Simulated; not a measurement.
# CoSi2 (Fm-3m): equation of state with a fit, by script

Where is the equilibrium volume of CoSi2 (Fm-3m), and how stiff is it? The task is an equation of state with a fit, for CoSi2 (Fm-3m).

The COD entry's cell or inner coordinates are ideal or old and differ from later refinements, so a difference from it is no clean test against experiment.

All numbers are computed with an electronic-structure code, driven from Python. Level of theory: DFT r2SCAN, plane waves, PAW.

## Step 1: The structure

The structure is cubic, space group Fm-3m (No. 225). Conventional cell: a = 5.356 Å, b = 5.356 Å, c = 5.356 Å, α = 90.00°, β = 90.00°, γ = 90.00°. Around Co (site symmetry m-3m) lie 8 Si at 2.32 Å. Around Si (site symmetry -43m) lie 4 Co at 2.32 Å.

The script holds or builds the structure itself.

## Step 2: Script

Input file eos_cosi2.py:

```python
# -*- coding: utf-8 -*-
'''Bulk modulus of CoSi2 from an E(V) curve.'''

import dft as az
import numpy as np
from pymatgen.analysis.eos import EOS

VECTORS = np.array([
    [0.0, 2.678, 2.678],
    [2.678, 0.0, 2.678],
    [2.678, 2.678, 0.0],
])
SITES = [
    ('Co', (0.0, 0.0, 0.0), 2.5),
    ('Si', (0.25, 0.25, 0.25), 0.0),
    ('Si', (0.75, 0.75, 0.75), 0.0),
]


def on_lattice(cell):
    crystal = az.Crystal(lattice=az.Lattice.of(cell))
    for symbol, position, moment in SITES:
        crystal = crystal.atom(symbol, position, moment=moment or None)
    return crystal

# uniform scaling of the cell
volumes, energies = [], []
for scale in np.linspace(0.92, 1.08, 7):
    cell = VECTORS * scale ** (1 / 3)
    calc = on_lattice(cell).calculation()
    calc = calc.occupations('Fermi-Dirac', width=0.1)
    calc = calc.functional(az.Functional.R2SCAN)
    calc = calc.spin('collinear')
    calc = calc.basis(600)
    calc = calc.kpoints(9, 9, 9)
    data = calc.run(threads=1).report
    volumes.append(abs(np.linalg.det(cell)) / len(SITES))
    energies.append(data['free_energy_ev'] / len(SITES))
    print(f'V = {volumes[-1]:8.4f} A^3/atom  F = {energies[-1]:.5f} eV/atom')

for form in ['birch_murnaghan', 'vinet', 'murnaghan']:
    fit = EOS(eos_name=form).fit(volumes, energies)
    print(f'{form:18s} V0 {fit.v0:8.4f} A^3/atom  B0 {fit.b0_GPa:7.1f} GPa  B1 {fit.b1:5.2f}')
```

## Step 3: The calls as engine input

The package turns the script's settings into the engine's input (first run):

```yaml
crystal:
  lattice:
    - [0.0, 2.604592876614096, 2.604592876614096]
    - [2.604592876614096, 0.0, 2.604592876614096]
    - [2.604592876614096, 2.604592876614096, 0.0]
  atoms:
    - { symbol: Co, position: [0.0, 0.0, 0.0], spin: 2.5 }
    - { symbol: Si, position: [0.25, 0.25, 0.25] }
    - { symbol: Si, position: [0.75, 0.75, 0.75] }
basis:
  ecutwfc: 600.0
kpoints:
  mp_grid:
    grid: [9, 9, 9]
hamiltonian:
  xc: r2scan
magnetization:
  spin_polarized: true
scf:
  occupations:
    method: fermi_dirac
    width: 0.1
```

## Step 4: Running it

Launch:

```
> python eos_cosi2.py
```

**Question.** Where does the minimum lie against the volume typed, and how stiff is the crystal?

**Answer**, as computed:

| quantity | value |
| --- | --- |
| runs compared | 7 |
| range of energy | 69.52 meV/atom |
| lowest point, volume (Å³/atom) | 12.462 |
| equilibrium volume (fit) | 12.52 Å³/atom |
| bulk modulus (fit) | 196 GPa |

**Reading.** A third-order Birch-Murnaghan fit through the 7 points has its minimum at 12.52 Å³ an atom, 2.2 % below the typed cell, with a bulk modulus of 196 GPa and dB/dP = 4.6. From that minimum the energy rises by 29.8 meV an atom on the compressed side and 69.7 meV on the expanded side. Caveats:
- The SCF didn't keep the moments it started from (some shrank, vanished or turned); what is printed is the state reached.
- The mesh is modest for a metal, so energies can be off by several to tens of meV an atom and pressures by half a GPa or more; differences at equal mesh fare better.
- Of the deposited cell: the entry's cell lengths or inner coordinates differ somewhat from later room-temperature determinations.
- r2SCAN tends to overestimate the moments of itinerant magnets. The starting moments were not kept in at least one run, so it stands on a weaker or other magnetic state than the one typed.

**Sources of the measured values.**

The structural value is a (111) interlayer distance of 3.088 Å, from a specular synchrotron X-ray scan along the normal of a 100-monolayer epitaxial film on Si(111) [3]. The source finds it slightly smaller than in bulk and attributes the difference to strain [3], so it should not be converted into a cubic lattice parameter. Zero-point motion and thermal expansion lengthen the spacing relative to a static lattice, by roughly 0.3 % at room temperature.

Room-temperature resistivity is 16 μΩ cm for a film of about 110 nm on silicon, sputtered and annealed at 750 °C [1], and 17 μΩ cm for a 105 nm film on Si(111) [2]. Both include defect scattering, which a phonon-limited calculation omits.

Superconducting transitions, all measured resistively, depend strongly on the sample:
- about 1.6 K, the highest value in arc-melted polycrystalline bulk [2];
- 1.54 K, 105 nm film on Si(100) [2];
- 1.15 K, 7 nm film on Si(111) [2];
- 1.09 K and 0.73 K, epitaxial films of 100 and 10 monolayers on Si(111), taken at 10 % of the normal-state resistance [3].

The first two are unusually high against the 1.2–1.4 K commonly quoted for bulk. Within each source the thinner film has the lower transition, but thickness alone does not order the combined set. The thinnest films are poor tests of a bulk electron–phonon calculation.

Sources

[1] "Thermal Transport Across Metal Silicide-Silicon Interfaces: An Experimental Comparison between Epitaxial and Non-epitaxial Interfaces" (2016, arXiv:1609.01776)
[2] "Electronic conduction and superconducting properties of CoSi$_2$ films on silicon--an unconventional superconductor with technological potential" (2024, arXiv:2401.17601)
[3] "Growth, Electronic Structure and Superconductivity of Ultrathin Epitaxial CoSi2 Films" (2021, arXiv:2101.08437)

Timing: 8 timed runs behind this (inputs of 3 atoms) took 13 s to 1.7 min of wall time each (median 14 s), on one thread of Arm Neoverse V2. The hosts were shared, and the program was a development build.
